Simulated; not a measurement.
# NbPdSe4: a closer look at a trial structure, part 2 of 4

This session takes a relaxed cell of NbPdSe4 and sets out to compute bands, density of states and charges, tighten the relaxation, test it by its phonons and repeat the electronic structure at other levels of theory.

DFT PBE, scalar-relativistic, plane waves, PAW. Earlier steps stand in the parts before.

## Step 3: Relaxing to 0.001 eV/Å, on the response runs' mesh and smearing

input.yaml

```yaml
crystal:
  lattice:
    - [3.6073508435, 0.0, 0.0]
    - [-1.8036754218, 3.1240574708, 0.0]
    - [0.0, 0.0, 13.2347616077]
  atoms:
    - { symbol: Nb, position: [0.0, 0.0, 0.5] }
    - { symbol: Pd, position: [0.0, 0.0, 0.0] }
    - { symbol: Se, position: [0.3333333333, 0.6666666667, 0.8951822866] }
    - { symbol: Se, position: [0.3333333333, 0.6666666667, 0.3778641094] }
    - { symbol: Se, position: [0.6666666667, 0.3333333333, 0.6221358906] }
    - { symbol: Se, position: [0.6666666667, 0.3333333333, 0.1048177134] }
basis:
  ecutwfc: 420
kpoints:
  mp_grid: { grid: [12, 12, 4] }
hamiltonian:
  xc: pbe
scf:
  occupations: { method: fermi_dirac, width: 0.15 }
output:
  forces: true
  stress: true
  eigenvalues: true
  write_density: true
  write_potential: true
  elf: true
  volumetric_format: npy
relax:
  adjacent_minimum: "off"
  f_tol: 0.001
  max_steps: 60
  cell: { stress_tol: 0.01 }
```

Started as:

```sh
$ dft run input.yaml --threads 1 --pin off --max-ram 2560MiB --backend cpu --events-out ev --progress --plain --runs-dir out
```

What it wrote:

```text
Warning: RAYON_NUM_THREADS=1 ignored (pool sized by the plan → 1); use --threads N
band count auto-derived: 58 (N_el = 95.0; filled up to band 48; 57 by the electrons, moments and atoms)
Engine: dft, x86_64-unknown-linux-gnu
Pseudopotentials: kind: paw
Pseudopotential: Nb, paw, valence charge 13, recommended cutoff 420 eV (normal), Nb.paw
Pseudopotential: Pd, paw, valence charge 18, recommended cutoff 420 eV (normal), Pd.paw
Pseudopotential: Se, paw, valence charge 16, recommended cutoff 420 eV (normal), Se.paw
Functional definition: PBE
  parameter kappa = 0.804
  parameter beta = 0.06672455060314922
  exchange = pbe_x(kappa = kappa, mu = beta*pi^2/3)
  correlation = pbe_c(beta = beta)
Crystal: 6 atoms, lattice volume = 149.150 Å³
Basis set: ecut = 420 eV, 2889 PW (Γ), exchange–correlation on 50×50×180 points (8 copies of the dense FFT grid, shifted against one another)
Bands: 58, of which v1, the nominal top of the filled ones, is band 48 counted from 1 (47 counted from 0)
Symmetry: 12 space group operations
Space group: P-3m1 (ITA 164), of the structure as read, at distance tolerance 5.3e-5 Å
k-points: 69 of 576
Non-local potential: Nb, projectors of the file, l = 0: 3, l = 1: 2, l = 2: 2, l = 3: 1
Non-local potential: Pd, projectors of the file, l = 0: 2, l = 1: 2, l = 2: 2, l = 3: 1
Non-local potential: Se, projectors of the file, l = 0: 2, l = 1: 2, l = 2: 3, l = 3: 1
PAW form: soft (Blöchl's): semilocal exchange-correlation on the pseudo side does not see the compensation charge
PAW one-centre angular grid: Nb, 590 points (default); XC on 64 Gauss nodes
PAW one-centre angular grid: Pd, 590 points (default); XC on 64 Gauss nodes
PAW one-centre angular grid: Se, 590 points (default); XC on 64 Gauss nodes
Initial density: superposition of atomic densities (neutral atoms: chi_scale 0, normalization atom), corrected by the library's trained network
Initial wavefunctions: pseudopotential atomic-orbital guess
Functional: x = pbe(κ = 0.804, μ = 0.2195149727645171), c = pbe(β = 0.06672455060314922)
SCF iter   1: F=—  HF=-33404.693350 eV  |F-HF|=—  |Δ(HF+E_count)|=         —  Δρ=3.21e-3  dr2=3.56e-2  ethr=1.77e-3  ⟨swp⟩=6.4  Hψ=14598  notcnv=0
preconditioner: auto → LDOS  [metal: Δε(μ)=0.069 eV  Ē_g=8.761 eV  σ=0.150 eV  W_gap=0.11  n_scr=52 (ndim 8)  ℏωp=19.0 eV  f_vac=0.168  D(μ)=2.43/eV (n_scr^D=6)  β→1.0]
SCF iter   2: F=—  HF=-33404.697948 eV  |F-HF|=—  |Δ(HF+E_count)|=   4.60e-3  Δρ=3.59e-3  dr2=3.41e-2  ethr=3.74e-5  ⟨swp⟩=2.0  Hψ=5864  notcnv=0
SCF iter   3: F=—  HF=-33404.692731 eV  |F-HF|=—  |Δ(HF+E_count)|=   5.22e-3  Δρ=6.38e-4  dr2=1.25e-3  ethr=3.59e-5  ⟨swp⟩=2.0  Hψ=4961  notcnv=0
SCF iter   4: F=—  HF=-33404.692684 eV  |F-HF|=—  |Δ(HF+E_count)|=   4.68e-5  Δρ=1.10e-4  dr2=3.54e-5  ethr=1.32e-6  ⟨swp⟩=2.0  Hψ=4861  notcnv=0
SCF iter   5: F=—  HF=-33404.692681 eV  |F-HF|=—  |Δ(HF+E_count)|=   3.19e-6  Δρ=3.03e-5  dr2=1.43e-6  ethr=3.73e-8  ⟨swp⟩=2.0  Hψ=5122  notcnv=0
SCF iter   6: F=—  HF=-33404.692681 eV  |F-HF|=—  |Δ(HF+E_count)|=   4.02e-7  Δρ=1.06e-5  dr2=1.64e-7  ethr=1.50e-9  ⟨swp⟩=2.0  Hψ=5368  notcnv=0
SCF iter   7: F=-33404.692681 eV  HF=-33404.692681 eV  |F-HF|=1.26e-9  |Δ(HF+E_count)|=   9.29e-8  Δρ=2.88e-6  dr2=1.28e-8  ethr=1.05e-10  ⟨swp⟩=9.6  Hψ=25394  notcnv=0
SCF 1 converged in 7 iterations: F = -33404.692681 eV  dr2 = 1.28e-8
relax step   1: F+E_penalty+E_count = -33404.69268120 eV  Δ(F+E_penalty+E_count) = +0.000e0 eV  max|allowed force component| = 6.577e-2 eV/Å  Δτ_max = 0.0000 Å  P = +0.118 GPa  Ω = 149.150 Å³  (7 SCF iters, dr2 threshold 1.00e-7 eV, accepted)
Crystal: 6 atoms, lattice volume = 148.436 Å³
Basis set: ecut = 420 eV, 2877 PW (Γ), exchange–correlation on 50×50×180 points (8 copies of the dense FFT grid, shifted against one another)
Initial density: handed on by an earlier stage of this run
Initial wavefunctions: those handed on with the density
iter 1 solved again at ethr=7.07e-6 eV; its pass at ethr=3.10e-3 eV (dr2=6.71e-3 eV) is discarded
SCF iter   1: F=—  HF=-33404.693856 eV  |F-HF|=—  |Δ(HF+E_count)|=         —  Δρ=1.03e-3  dr2=6.74e-3  ethr=7.07e-6  ⟨swp⟩=1.1  Hψ=12889  notcnv=0
preconditioner: auto → LDOS  [metal: Δε(μ)=0.064 eV  Ē_g=8.765 eV  σ=0.150 eV  W_gap=0.11  n_scr=52 (ndim 8)  ℏωp=19.0 eV  f_vac=0.162  D(μ)=2.51/eV (n_scr^D=6)  β→1.0]
SCF iter   2: F=—  HF=-33404.693687 eV  |F-HF|=—  |Δ(HF+E_count)|=   1.69e-4  Δρ=6.56e-4  dr2=2.04e-3  ethr=7.07e-6  ⟨swp⟩=2.0  Hψ=5090  notcnv=0
SCF iter   3: F=—  HF=-33404.693283 eV  |F-HF|=—  |Δ(HF+E_count)|=   4.05e-4  Δρ=1.67e-4  dr2=1.52e-4  ethr=2.15e-6  ⟨swp⟩=2.0  Hψ=5329  notcnv=0
SCF iter   4: F=—  HF=-33404.693259 eV  |F-HF|=—  |Δ(HF+E_count)|=   2.34e-5  Δρ=2.86e-5  dr2=6.41e-6  ethr=1.60e-7  ⟨swp⟩=2.0  Hψ=5066  notcnv=0
SCF iter   5: F=-33404.693259 eV  HF=-33404.693259 eV  |F-HF|=7.12e-8  |Δ(HF+E_count)|=   3.27e-7  Δρ=7.90e-6  dr2=1.18e-7  ethr=2.85e-10  ⟨swp⟩=9.0  Hψ=28495  notcnv=0
SCF 2 converged in 5 iterations: F = -33404.693259 eV  dr2 = 1.18e-7
relax step   2: F+E_penalty+E_count = -33404.69325868 eV  Δ(F+E_penalty+E_count) = -5.775e-4 eV  max|allowed force component| = 3.017e-2 eV/Å  Δτ_max = 0.0157 Å  P = -0.095 GPa  Ω = 148.436 Å³  energy of the carried Pulay correction = +8.377e-5 eV  (5 SCF iters, dr2 threshold 2.70e-7 eV, accepted)
Crystal: 6 atoms, lattice volume = 148.512 Å³
iter 1 solved again at ethr=3.79e-7 eV; its pass at ethr=3.10e-3 eV (dr2=3.60e-4 eV) is discarded
SCF iter   1: F=—  HF=-33404.693461 eV  |F-HF|=—  |Δ(HF+E_count)|=         —  Δρ=2.31e-4  dr2=3.55e-4  ethr=3.79e-7  ⟨swp⟩=2.0  Hψ=15995  notcnv=0
preconditioner: auto → LDOS  [metal: Δε(μ)=0.065 eV  Ē_g=8.775 eV  σ=0.150 eV  W_gap=0.11  n_scr=52 (ndim 8)  ℏωp=19.0 eV  f_vac=0.163  D(μ)=2.49/eV (n_scr^D=6)  β→1.0]
SCF iter   2: F=—  HF=-33404.693458 eV  |F-HF|=—  |Δ(HF+E_count)|=   2.51e-6  Δρ=1.59e-4  dr2=1.24e-4  ethr=3.74e-7  ⟨swp⟩=2.0  Hψ=5083  notcnv=0
SCF iter   3: F=—  HF=-33404.693432 eV  |F-HF|=—  |Δ(HF+E_count)|=   2.58e-5  Δρ=3.94e-5  dr2=7.33e-6  ethr=1.31e-7  ⟨swp⟩=2.0  Hψ=5344  notcnv=0
SCF iter   4: F=—  HF=-33404.693435 eV  |F-HF|=—  |Δ(HF+E_count)|=   3.16e-6  Δρ=9.40e-6  dr2=5.30e-7  ethr=7.72e-9  ⟨swp⟩=2.0  Hψ=5572  notcnv=0
SCF iter   5: F=-33404.693435 eV  HF=-33404.693435 eV  |F-HF|=4.15e-9  |Δ(HF+E_count)|=   5.36e-8  Δρ=1.99e-6  dr2=8.73e-9  ethr=1.09e-10  ⟨swp⟩=9.1  Hψ=25758  notcnv=0
SCF 3 converged in 5 iterations: F = -33404.693435 eV  dr2 = 8.73e-9
relax step   3: F+E_penalty+E_count = -33404.69343542 eV  Δ(F+E_penalty+E_count) = -1.767e-4 eV  max|allowed force component| = 6.650e-3 eV/Å  Δτ_max = 0.0029 Å  P = -0.016 GPa  Ω = 148.512 Å³  energy of the carried Pulay correction = +7.486e-5 eV  (5 SCF iters, dr2 threshold 1.04e-7 eV, accepted)
[... 11 lines left out ...]
relax step   4: F+E_penalty+E_count = -33404.69350546 eV  Δ(F+E_penalty+E_count) = -7.004e-5 eV  max|allowed force component| = 4.733e-3 eV/Å  Δτ_max = 0.0023 Å  P = -0.018 GPa  Ω = 148.327 Å³  energy of the carried Pulay correction = +9.668e-5 eV  (6 SCF iters, dr2 threshold 2.76e-9 eV, accepted)
[... 12 lines left out ...]
relax step   5: F+E_penalty+E_count = -33404.69380024 eV  Δ(F+E_penalty+E_count) = -2.948e-4 eV  max|allowed force component| = 1.808e-3 eV/Å  Δτ_max = 0.0151 Å  P = +0.003 GPa  Ω = 147.025 Å³  energy of the carried Pulay correction = +2.507e-4 eV  (7 SCF iters, dr2 threshold 2.87e-9 eV, accepted)
[... 11 lines left out ...]
relax step   6: F+E_penalty+E_count = -33404.69379032 eV  Δ(F+E_penalty+E_count) = +9.929e-6 eV  max|allowed force component| = 3.241e-4 eV/Å  Δτ_max = 0.0011 Å  P = -0.002 GPa  Ω = 147.119 Å³  energy of the carried Pulay correction = +2.395e-4 eV  (6 SCF iters, dr2 threshold 2.04e-10 eV, accepted)
Initial wavefunctions: pseudopotential atomic-orbital guess (no wavefunctions were taken with the density)
iter 1 solved again at ethr=1.37e-7 eV; its pass at ethr=3.10e-3 eV (dr2=1.31e-4 eV) is discarded
SCF iter   1: F=—  HF=-33404.693525 eV  |F-HF|=—  |Δ(HF+E_count)|=         —  Δρ=2.00e-5  dr2=9.91e-8  ethr=1.37e-7  ⟨swp⟩=3.4  Hψ=24041  notcnv=0
preconditioner: auto → LDOS  [metal: Δε(μ)=0.061 eV  Ē_g=8.781 eV  σ=0.150 eV  W_gap=0.10  n_scr=52 (ndim 8)  ℏωp=19.1 eV  f_vac=0.156  D(μ)=2.50/eV (n_scr^D=6)  β→1.0]
SCF iter   2: F=—  HF=-33404.693536 eV  |F-HF|=—  |Δ(HF+E_count)|=   1.11e-5  Δρ=7.40e-6  dr2=6.99e-8  ethr=1.04e-10  ⟨swp⟩=2.5  Hψ=7755  notcnv=0
SCF iter   3: F=—  HF=-33404.693536 eV  |F-HF|=—  |Δ(HF+E_count)|=   2.64e-8  Δρ=2.78e-6  dr2=1.20e-8  ethr=7.35e-11  ⟨swp⟩=2.0  Hψ=7252  notcnv=0
SCF iter   4: F=—  HF=-33404.693536 eV  |F-HF|=—  |Δ(HF+E_count)|=   2.60e-9  Δρ=3.81e-7  dr2=1.37e-10  ethr=1.27e-11  ⟨swp⟩=2.0  Hψ=7085  notcnv=0
SCF iter   5: F=—  HF=-33404.693536 eV  |F-HF|=—  |Δ(HF+E_count)|=  2.91e-11  Δρ=1.46e-7  dr2=4.18e-11  ethr=1.00e-12  ⟨swp⟩=2.1  Hψ=6934  notcnv=0
SCF iter   6: F=-33404.693536 eV  HF=-33404.693536 eV  |F-HF|=7.28e-12  |Δ(HF+E_count)|=  7.28e-12  Δρ=3.38e-8  dr2=1.49e-12  ethr=1.00e-12  ⟨swp⟩=5.1  Hψ=17428  notcnv=0
SCF 7 converged in 6 iterations: F = -33404.693536 eV  dr2 = 1.49e-12
relax step   7: F+E_penalty+E_count = -33404.69353592 eV  Δ(F+E_penalty+E_count) = +2.544e-4 eV  max|allowed force component| = 2.650e-4 eV/Å  Δτ_max = 0.0000 Å  P = -0.001 GPa  Ω = 147.119 Å³  stress off target by 1.07e-3 GPa  SCF on the basis re-selected at this cell (its energy is not comparable with the rows above)  (6 SCF iters)
basis re-selected at this cell: Δ(F+E_penalty+E_count) = +2.544e-4 eV, ΔP = +0.001 GPa vs the last step (what re-selecting the basis moved, of the pressure what is left beyond the Pulay correction that the steps carried, after the strain that the cell walked since its last selection, with what the two solves' SCF thresholds leave and, on support functions, any second-order correction that the steps lacked; it is no measure of the basis error at this ecutwfc). This SCF's stress stands 1.07e-3 GPa from its target on what of the cell is left free (relax.cell.stress_tol is 1.00e-2 GPa) and its largest allowed force component is 2.65e-4 eV/Å (relax.f_tol is 1.00e-3 eV/Å): within both
SCF converged after 6 iterations
Free energy (F): -33404.693536 eV
Harris-Foulkes:  -33404.693536 eV  (|F-HF|=7.28e-12)
Internal energy: -33404.502057 eV  (E = F + TS)
E sigma→0 (E₀):  -33404.597797 eV
Entropy (-TS):   -0.191479 eV (-31.913 meV/atom)
Fermi energy:    9.301630 eV
--- Per-component energies (eV) ---
  E_band       = -2012.228355
  E_kinetic    = 1375.638644
  E_local      = -15743.109634  (includes V_loc(G=0)·N_el)
  E_nonlocal   = -2046.447671
  E_hartree    = 7388.875098
  E_xc         = -759.352735
  E_vxc        = -815.020560  (∫ρ·V_xc dr)
  E_paw        = -14468.497513  (= ΣΔE_a)
  E_vpaw       = 438.962837  (= ΣTr[D̂ρ^β])
  E_aug_tail   = -0.002172  (compensation charges beyond the density's cutoff)
  E_ewald      = -9151.606075
  E_smearing   = -0.191479  (= −TS)
  E_closure    = 0.000000  (closes the sum)
  Σ components = -33404.693536   (vs F -33404.693536, Δ=0.00e0)
--- Forces (eV/Å), atoms counted from 1 ---
  atom   1  Nb     0.00000000     0.00000000     0.00000000
  atom   2  Pd    -0.00000000    -0.00000000     0.00000000
  atom   3  Se    -0.00000000     0.00000000    -0.00001226
  atom   4  Se    -0.00000000     0.00000000     0.00026500
  atom   5  Se     0.00000000    -0.00000000    -0.00026500
  atom   6  Se     0.00000000    -0.00000000     0.00001226
  max |Σ_I F_I| component: 3.47e-18 eV/Å
--- Stress (GPa, compression-positive) ---
       -0.001072       0.000000       0.000000
        0.000000      -0.001072      -0.000000
        0.000000      -0.000000       0.000267
  P = ⅓ Tr σ = -0.0006 GPa (-0.006 kbar)
--- Band table (eV; the first three rows and the last of 69) ---
  k-point 0: bands = ["-76.2408", "-46.4782", "-41.9654", "-41.9364", "-41.9364", "-38.6279", "-38.6279", "-38.6259", "-38.6259", "-38.6183", "-38.6183", "-38.6158", "-38.6158", "-38.6131", "-38.6125", "-38.2987", "-38.2987", "-38.2984", "-38.2984", "-38.2831", "-38.2831", "-38.2829", "-38.2829", "-38.2737", "-38.2735", "-22.4904", "-22.4904", "-22.4698", "-5.0042", "-4.5329", "-3.7695", "-3.5771", "3.5753", "4.0700", "4.0700", "4.3687", "5.7420", "5.7420", "6.2201", "6.2201", "6.8775", "7.2004", "8.5715", "9.0913", "9.0913", "9.1587", "9.1587", "9.2335", "9.2335", "9.7192", "11.1980", "11.1980", "12.8536", "12.8536", "13.9434", "14.5950", "14.7864", "15.7932"]
  k-point 1: bands = ["-76.2408", "-46.4782", "-41.9654", "-41.9364", "-41.9364", "-38.6279", "-38.6279", "-38.6259", "-38.6259", "-38.6183", "-38.6183", "-38.6158", "-38.6158", "-38.6131", "-38.6125", "-38.2987", "-38.2987", "-38.2984", "-38.2984", "-38.2831", "-38.2831", "-38.2829", "-38.2829", "-38.2737", "-38.2735", "-22.4904", "-22.4904", "-22.4698", "-5.0022", "-4.5401", "-3.7393", "-3.6025", "3.6187", "4.0700", "4.0700", "4.2958", "5.7420", "5.7420", "6.2201", "6.2201", "6.8525", "7.4061", "8.3418", "9.1003", "9.1003", "9.1491", "9.1491", "9.2335", "9.2335", "9.7828", "11.1993", "11.1993", "12.8522", "12.8522", "14.1332", "14.6206", "14.7570", "15.4141"]
  k-point 2: bands = ["-76.2408", "-46.4782", "-41.9654", "-41.9364", "-41.9364", "-38.6279", "-38.6279", "-38.6259", "-38.6259", "-38.6183", "-38.6183", "-38.6158", "-38.6158", "-38.6131", "-38.6125", "-38.2987", "-38.2987", "-38.2984", "-38.2984", "-38.2831", "-38.2831", "-38.2829", "-38.2829", "-38.2737", "-38.2735", "-22.4904", "-22.4904", "-22.4698", "-5.0001", "-4.5472", "-3.6818", "-3.6555", "3.6719", "4.0700", "4.0700", "4.2145", "5.7420", "5.7420", "6.2201", "6.2201", "6.8388", "7.8236", "7.8996", "9.1171", "9.1171", "9.1317", "9.1317", "9.2336", "9.2336", "9.8345", "11.2007", "11.2007", "12.8509", "12.8509", "14.4825", "14.6150", "14.7768", "14.9146"]
  k-point 68: bands = ["-76.2401", "-46.4649", "-41.9649", "-41.9455", "-41.9455", "-38.6272", "-38.6268", "-38.6268", "-38.6253", "-38.6184", "-38.6167", "-38.6167", "-38.6162", "-38.6121", "-38.6121", "-38.2981", "-38.2977", "-38.2977", "-38.2971", "-38.2834", "-38.2834", "-38.2832", "-38.2827", "-38.2729", "-38.2729", "-22.6067", "-22.6067", "-22.4266", "-3.4520", "-3.4520", "-3.2291", "-3.2291", "3.9901", "3.9901", "4.3022", "4.9286", "4.9286", "5.0212", "5.2347", "5.2347", "6.2305", "6.3045", "6.3045", "6.3709", "6.4998", "7.4878", "7.4878", "9.8593", "9.8593", "10.2386", "10.6276", "10.6276", "12.6425", "12.6425", "15.2101", "15.5948", "16.7673", "16.7673"]
--- Relaxed structure (6 steps of the walk, 6 accepted, 1 SCFs on fresh bases) ---
  F+E_penalty+E_count = -33404.69353592 eV   max|allowed force component| = 2.650e-4 eV/Å   (the final SCF, on the basis selected at the relaxed cell)
  cell:  # Å, volume = 147.1189 Å³
    - [3.6047566909520654, 2.884678252568446e-11, 2.9868972514712434e-18]
    - [-1.8023783455010145, 3.121810868811996, -2.9868972514573798e-18]
    - [1.0958422062424109e-17, -6.3268479274583886e-18, 13.07331757582108]
  atoms:
    - { symbol: Nb, position: [-1.1555579666323415e-33, -5.7777898331617076e-34, 0.49999999999999994] }
    - { symbol: Pd, position: [-9.937720801409543e-34, 2.0196256964374507e-34, -2.457623804545254e-20] }
    - { symbol: Se, position: [0.3333333333333333, 0.6666666666666667, 0.8932114157340444] }
    - { symbol: Se, position: [0.3333333333333333, 0.6666666666666667, 0.3761930482523074] }
    - { symbol: Se, position: [0.6666666666666666, 0.33333333333333337, 0.6238069517476925] }
    - { symbol: Se, position: [0.6666666666666666, 0.33333333333333337, 0.10678858426595571] }
```

It took 3 min on 1 thread of AMD EPYC 7R43 (Zen 3), shared host; peak memory 0.77 GiB.

Relaxation path:

| step | energy from step 1 (eV/cell) | largest force component (eV/Å) | pressure (GPa) | volume (Å³) |
| --- | --- | --- | --- | --- |
| 1 | 0.0000 | 0.0658 | 0.12 | 149.15 |
| 2 | -0.0006 | 0.0302 | -0.09 | 148.44 |
| 3 | -0.0008 | 0.0066 | -0.02 | 148.51 |
| 4 | -0.0008 | 0.0047 | -0.02 | 148.33 |
| 5 | -0.0011 | 0.0018 | 0.00 | 147.02 |
| 6 | -0.0011 | 0.0003 | 0.00 | 147.12 |
| 7 | -0.0009 | 0.0003 | 0.00 | 147.12 |

Step 1 is the start. Step 7 repeats the geometry before it on a plane-wave basis chosen anew for that cell, so its energy need not be comparable with the rows above.

|  | before | after | change |
| --- | --- | --- | --- |
| a (Å) | 3.607 | 3.605 | -0.1 % |
| b (Å) | 3.607 | 3.605 | -0.1 % |
| c (Å) | 13.235 | 13.073 | -1.2 % |
| volume (Å³/atom) | 24.86 | 24.52 | -1.4 % |
| shortest distance (Å) | 2.502 | 2.506 | +0.1 % |
| space group (0.01 Å) | P-3m1 | P-3m1 | same |

Forces and stress were held to the start's 12 operations: a distortion of lower symmetry was not tested.

Density in a lattice plane of the grid's cell (edges 3.60 and 13.07 Å, at 0.000 of the third edge), which holds Nb and Pd.

Ten even steps from '0' (0.01 e/Å³) to '9' (13.88 e/Å³):
```
300000
000000
000000
000000
000000
000000
000000
000000
200000
320002
200000
000000
000000
000000
000000
000000
000000
000000
300000
940004
```
Columns run along the first of these edges and rows up along the second, over one cell in 6 and 20 even steps from the bottom left corner. Atoms in the plane (fractional): Nb at (1.00, 0.50), Pd at (1.00, 1.00).

ELF in the same plane.

Ten even steps from '0' (0.00) to '9' (0.76):
```
744544
227872
017971
002420
000000
005750
138983
138983
963736
091319
963736
138983
138983
005750
000000
002420
017971
227872
744544
272127
```
Columns run along the first of these edges and rows up along the second, over one cell in 6 and 20 even steps from the bottom left corner. Atoms in the plane (fractional): Nb at (1.00, 0.50), Pd at (1.00, 1.00).

Both are smooth fields of the valence electrons: close to the nuclei they are not physical.

Maxima of ELF outside the ion cores: 0.87 beside Se, off the lines to its neighbours, 1.0 Å from Se; 0.80 in the shell around Se, 0.8 Å from Se.

[end of part 2 of 4]
